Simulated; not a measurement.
**ZrH+ (quintet): PBE, r2SCAN, PBE0, B3LYP, wB97M-V, B2PLYP, RPA-PBE over vertical gaps between states, def2-TZVPP**

How well do these functionals follow the top wave-function level for ZrH+ (quintet) over vertical gaps between states?

Computed with an electronic-structure code, Gaussian basis. Level: def2-TZVPP, all electrons in the functionals, frozen cores in the correlation of double hybrids and RPA.

The runs, in order: PBE, r2SCAN, PBE0, B3LYP, wB97M-V, B2PLYP, RPA-PBE, at charge 1, quintet; charge 1, triplet.

8 further runs of the same task are left out: 4 for a known fault of the program, 4 set aside as unsound or not needed.

## (1) The geometry

The geometry is a PBE0/def2-TZVP stationary point (not a proven minimum). No spin-orbit coupling is included. Elements past krypton take def2 core potentials.

2 atoms, charge 1, spin multiplicity 5.

Atoms are counted from 1 here; the program's logs count them from 0.

Bond lengths: Zr1–H2 2.328 Å.

As a file:

```xyz
2
HZr
Zr    0.0000    0.0000    0.0000
H     0.0000    0.0000    2.3278
```

No dispersion term is added; wB97M-V holds VV10 nonlocal correlation. B3LYP takes the VWN-RPA correlation.

The geometry shown and the zero of energy belong to the point charge 1, quintet. The yardstick, FCI, and other wave-function levels (R restricted, U unrestricted, valence and pair active spaces) come from earlier runs.

## (2) PBE, charge 1, quintet

Input file in.yaml:

```yaml
crystal:
  periodic: [false, false, false]
  atoms:
    - {symbol: Zr, position_ang: [0.000000, 0.000000, 0.000000]}
    - {symbol: H, position_ang: [0.000000, 0.000000, 2.327800]}
basis:
  gaussian: {orbitals: def2-TZVPP}
total_charge: 1
magnetization: {spin_polarized: true, initial_magnetization: 4}
hamiltonian: {xc: {name: PBE}}
output: {orbitals: {seedname: orbitals}}
```

Launch:

```
$ dft run in.yaml --threads 1 --pin off --events-out ev --progress --plain --max-ram 2393MiB
```

Log:

```text
Functional definition: PBE
  name "PBE"
  cite "Perdew, Burke & Ernzerhof, Phys. Rev. Lett. 77, 3865 (1996) doi:10.1103/PhysRevLett.77.3865"
  parent pbe
  parameter kappa = 0.804
  parameter beta = 0.06672455060314922
  exchange = pbe_x(kappa = kappa, mu = beta*pi^2/3)
  correlation = pbe_c(beta = beta)
371 factors; their error is unknown
mean field evaluation 1: about -1280.8739 eV, gradient 2.1e1 eV
mean field evaluation 2: about -1278.8777 eV, gradient 2.7e1 eV
mean field evaluation 4: about -1283.1863 eV, gradient 6.5e0 eV
mean field evaluation 8: about -1283.4896 eV, gradient 2.9e-1 eV
mean field evaluation 16: about -1283.5811 eV, gradient 1.1e0 eV
mean field evaluation 32: about -1283.4175 eV, gradient 1.6e0 eV
mean field evaluation 64: about -1283.5282 eV, gradient 1.3e-1 eV
mean field evaluation 96: about -1283.4566 eV, gradient 1.0e-1 eV
mean field evaluation 128: about -1283.5650 eV, gradient 3.9e-1 eV
mean field evaluation 160: about -1283.4794 eV, gradient 5.4e-1 eV
mean field -1283.66167775 eV, -47.1736965603 hartree, gradient 7.1e-6 eV, S^2 6.000721; 13 other end points of the search recorded, 0 dependent functions left out
reference -1283.66171799 eV, -47.1736980389 hartree; 8, 4 occupied and 62, 66 virtual orbitals, 371 factors
Total energy: -1283.66171799 eV, -47.1736980389 hartree
```

Wall time 21 s (1 thread of Arm Neoverse V2, shared host).

From the report: ⟨S²⟩ of the determinant 6.001 (pure quintet: 6.00).

## (3) PBE, charge 1, triplet

in.yaml: that of step 2 with these lines changed.

```diff
@@ -8,3 +8,3 @@
 total_charge: 1
-magnetization: {spin_polarized: true, initial_magnetization: 4}
+magnetization: {spin_polarized: true, initial_magnetization: 2}
 hamiltonian: {xc: {name: PBE}}
```

Same command.

Log, cut to the lines that bear on the results:

```text
Functional definition: PBE
  name "PBE"
  cite "Perdew, Burke & Ernzerhof, Phys. Rev. Lett. 77, 3865 (1996) doi:10.1103/PhysRevLett.77.3865"
  parent pbe
[...]
371 factors; their error is unknown
[...]
mean field -1285.17257797 eV, -47.2292211191 hartree, gradient 5.1e-6 eV, S^2 2.023264; 19 other end points of the search recorded, 0 dependent functions left out
reference -1285.17261040 eV, -47.2292223107 hartree; 7, 5 occupied and 63, 65 virtual orbitals, 371 factors
Total energy: -1285.17261040 eV, -47.2292223107 hartree
```

Run time: 40 s. Hardware: 1 thread of Arm Neoverse V2, shared host.

From the report: ⟨S²⟩ of the determinant 2.023 (pure triplet: 2.00).

From charge 1, quintet: -1.511 eV.

## (4) r2SCAN, charge 1, quintet

Input file in.yaml:

```yaml
crystal:
  periodic: [false, false, false]
  atoms:
    - {symbol: Zr, position_ang: [0.000000, 0.000000, 0.000000]}
    - {symbol: H, position_ang: [0.000000, 0.000000, 2.327800]}
basis:
  gaussian: {orbitals: def2-TZVPP}
total_charge: 1
magnetization: {spin_polarized: true, initial_magnetization: 4}
hamiltonian: {xc: {name: r2SCAN}}
```

The command is unchanged.

Log, cut to the lines that bear on the results:

```text
Functional definition: r2SCAN
  name "r2SCAN"
  cite "Furness, Kaplan, Ning, Perdew & Sun, J. Phys. Chem. Lett. 11, 8208 (2020) doi:10.1021/acs.jpclett.0c02405"
  cite "Furness, Kaplan, Ning, Perdew & Sun, J. Phys. Chem. Lett. 11, 9248 (2020) doi:10.1021/acs.jpclett.0c03077"
  parent r2scan
[...]
371 factors; their error is unknown
[...]
mean field -1284.26817538 eV, -47.1959849369 hartree, gradient 2.3e-6 eV, S^2 6.001784; 16 other end points of the search recorded, 0 dependent functions left out
reference -1284.26818883 eV, -47.1959854314 hartree; 8, 4 occupied and 62, 66 virtual orbitals, 371 factors
Total energy: -1284.26818883 eV, -47.1959854314 hartree
```

It took 54 s on 1 thread of Arm Neoverse V2, shared host.

From the report: ⟨S²⟩ of the determinant 6.002 (pure quintet: 6.00).

## (5) r2SCAN, charge 1, triplet

in.yaml: that of step 4 with these lines changed.

```diff
@@ -8,3 +8,4 @@
 total_charge: 1
-magnetization: {spin_polarized: true, initial_magnetization: 4}
+magnetization: {spin_polarized: true, initial_magnetization: 2}
 hamiltonian: {xc: {name: r2SCAN}}
+output: {forces: true}
```

The command is unchanged.

Log, cut to the lines that bear on the results:

```text
Functional definition: r2SCAN
  name "r2SCAN"
  cite "Furness, Kaplan, Ning, Perdew & Sun, J. Phys. Chem. Lett. 11, 8208 (2020) doi:10.1021/acs.jpclett.0c02405"
  cite "Furness, Kaplan, Ning, Perdew & Sun, J. Phys. Chem. Lett. 11, 9248 (2020) doi:10.1021/acs.jpclett.0c03077"
  parent r2scan
[...]
371 factors; their error is unknown
[...]
mean field -1285.61619739 eV, -47.2455238319 hartree, gradient 2.9e-8 eV, S^2 2.085300; 19 other end points of the search recorded, 0 dependent functions left out
[...]
reference -1285.61620945 eV, -47.2455242754 hartree; 7, 5 occupied and 63, 65 virtual orbitals, 371 factors
Total energy: -1285.61620945 eV, -47.2455242754 hartree
Atom 0 at     0.000000     0.000000     0.000000 Å, force    -0.000005    -0.000006     2.328564 eV/Å
Atom 1 at     0.000000     0.000000     2.327800 Å, force     0.000005     0.000006    -2.328564 eV/Å
Dipole moment:     0.030122    -0.021304    -0.670111 e Å
```

Wall time 2 min (1 thread of Arm Neoverse V2, shared host).

From the report: ⟨S²⟩ of the determinant 2.085 (pure triplet: 2.00).

From charge 1, quintet: -1.348 eV.

## (6) PBE0, charge 1, quintet

in.yaml: that of step 5 with these lines changed.

```diff
@@ -8,4 +8,4 @@
 total_charge: 1
-magnetization: {spin_polarized: true, initial_magnetization: 2}
-hamiltonian: {xc: {name: r2SCAN}}
-output: {forces: true}
+magnetization: {spin_polarized: true, initial_magnetization: 4}
+hamiltonian: {xc: {name: PBE0}}
+output: {orbitals: {seedname: orbitals}}
```

Same command.

Log, cut to the lines that bear on the results:

```text
Functional definition: PBE0
  name "PBE0"
  cite "Adamo & Barone, J. Chem. Phys. 110, 6158 (1999) doi:10.1063/1.478522"
  cite "Perdew, Burke & Ernzerhof, Phys. Rev. Lett. 77, 3865 (1996) doi:10.1103/PhysRevLett.77.3865"
  parent pbe
[...]
449 factors; their error is unknown
[...]
mean field -1283.33615066 eV, -47.1617336604 hartree, gradient 8.5e-6 eV, S^2 6.001375; 8 other end points of the search recorded, 0 dependent functions left out
reference -1283.33618098 eV, -47.1617347743 hartree; 8, 4 occupied and 62, 66 virtual orbitals, 449 factors
Total energy: -1283.33618098 eV, -47.1617347743 hartree
```

It took 12 s on 1 thread of Arm Neoverse V2, shared host.

From the report: ⟨S²⟩ of the determinant 6.001 (pure quintet: 6.00).

## (7) PBE0, charge 1, triplet

in.yaml: that of step 6 with these lines changed.

```diff
@@ -8,4 +8,4 @@
 total_charge: 1
-magnetization: {spin_polarized: true, initial_magnetization: 4}
+magnetization: {spin_polarized: true, initial_magnetization: 2}
 hamiltonian: {xc: {name: PBE0}}
-output: {orbitals: {seedname: orbitals}}
+output: {forces: true, orbitals: {seedname: orbitals}}
```

Launched as before.

Log, cut to the lines that bear on the results:

```text
Functional definition: PBE0
  name "PBE0"
  cite "Adamo & Barone, J. Chem. Phys. 110, 6158 (1999) doi:10.1063/1.478522"
  cite "Perdew, Burke & Ernzerhof, Phys. Rev. Lett. 77, 3865 (1996) doi:10.1103/PhysRevLett.77.3865"
  parent pbe
[...]
449 factors; their error is unknown
[...]
mean field -1284.74472692 eV, -47.2134978832 hartree, gradient 2.4e-7 eV, S^2 2.046115; 9 other end points of the search recorded, 0 dependent functions left out
[...]
reference -1284.74475333 eV, -47.2134988535 hartree; 7, 5 occupied and 63, 65 virtual orbitals, 449 factors
Total energy: -1284.74475333 eV, -47.2134988535 hartree
Atom 0 at     0.000000     0.000000     0.000000 Å, force     0.000000    -0.000000     2.392646 eV/Å
Atom 1 at     0.000000     0.000000     2.327800 Å, force    -0.000000     0.000000    -2.392646 eV/Å
Dipole moment:    -0.000001     0.000001    -0.747977 e Å
```

Run time: 14 s. Hardware: 1 thread of Arm Neoverse V2, shared host.

From the report: ⟨S²⟩ of the determinant 2.046 (pure triplet: 2.00).

From charge 1, quintet: -1.409 eV.

## (8) B3LYP, charge 1, quintet

Input file in.yaml:

```yaml
crystal:
  periodic: [false, false, false]
  atoms:
    - {symbol: Zr, position_ang: [0.000000, 0.000000, 0.000000]}
    - {symbol: H, position_ang: [0.000000, 0.000000, 2.327800]}
basis:
  gaussian: {orbitals: def2-TZVPP}
total_charge: 1
magnetization: {spin_polarized: true, initial_magnetization: 4}
hamiltonian: {xc: {name: B3LYP}}
```

Launched as before.

Log, cut to the lines that bear on the results:

```text
Functional definition: B3LYP
  name "B3LYP"
  cite "Stephens, Devlin, Chabalowski & Frisch, J. Phys. Chem. 98, 11623 (1994) doi:10.1021/j100096a001"
  cite "Becke, Phys. Rev. A 38, 3098 (1988) doi:10.1103/PhysRevA.38.3098"
  cite "Lee, Yang & Parr, Phys. Rev. B 37, 785 (1988) doi:10.1103/PhysRevB.37.785"
  cite "Vosko, Wilk & Nusair, Can. J. Phys. 58, 1200 (1980) doi:10.1139/p80-159"
[...]
405 factors; their error is unknown
[...]
mean field -1283.96758731 eV, -47.1849385293 hartree, gradient 7.1e-6 eV, S^2 6.000865; 12 other end points of the search recorded, 0 dependent functions left out
reference -1283.96778369 eV, -47.1849457460 hartree; 8, 4 occupied and 62, 66 virtual orbitals, 405 factors
Total energy: -1283.96778369 eV, -47.1849457460 hartree
```

Wall time 18 s (1 thread of Arm Neoverse V2, shared host).

From the report: ⟨S²⟩ of the determinant 6.001 (pure quintet: 6.00).

## (9) B3LYP, charge 1, triplet

in.yaml: that of step 8 with these lines changed.

```diff
@@ -8,3 +8,3 @@
 total_charge: 1
-magnetization: {spin_polarized: true, initial_magnetization: 4}
+magnetization: {spin_polarized: true, initial_magnetization: 2}
 hamiltonian: {xc: {name: B3LYP}}
```

Same command.

Log, cut to the lines that bear on the results:

```text
Functional definition: B3LYP
  name "B3LYP"
  cite "Stephens, Devlin, Chabalowski & Frisch, J. Phys. Chem. 98, 11623 (1994) doi:10.1021/j100096a001"
  cite "Becke, Phys. Rev. A 38, 3098 (1988) doi:10.1103/PhysRevA.38.3098"
  cite "Lee, Yang & Parr, Phys. Rev. B 37, 785 (1988) doi:10.1103/PhysRevB.37.785"
  cite "Vosko, Wilk & Nusair, Can. J. Phys. 58, 1200 (1980) doi:10.1139/p80-159"
[...]
405 factors; their error is unknown
[...]
mean field -1285.64400136 eV, -47.2465456092 hartree, gradient 1.2e-6 eV, S^2 2.031191; 6 other end points of the search recorded, 0 dependent functions left out
reference -1285.64417916 eV, -47.2465521432 hartree; 7, 5 occupied and 63, 65 virtual orbitals, 405 factors
Total energy: -1285.64417916 eV, -47.2465521432 hartree
```

It took 17 s on 1 thread of Arm Neoverse V2, shared host.

From the report: ⟨S²⟩ of the determinant 2.031 (pure triplet: 2.00).

From charge 1, quintet: -1.676 eV.

(Continued in part 2 of 2.)
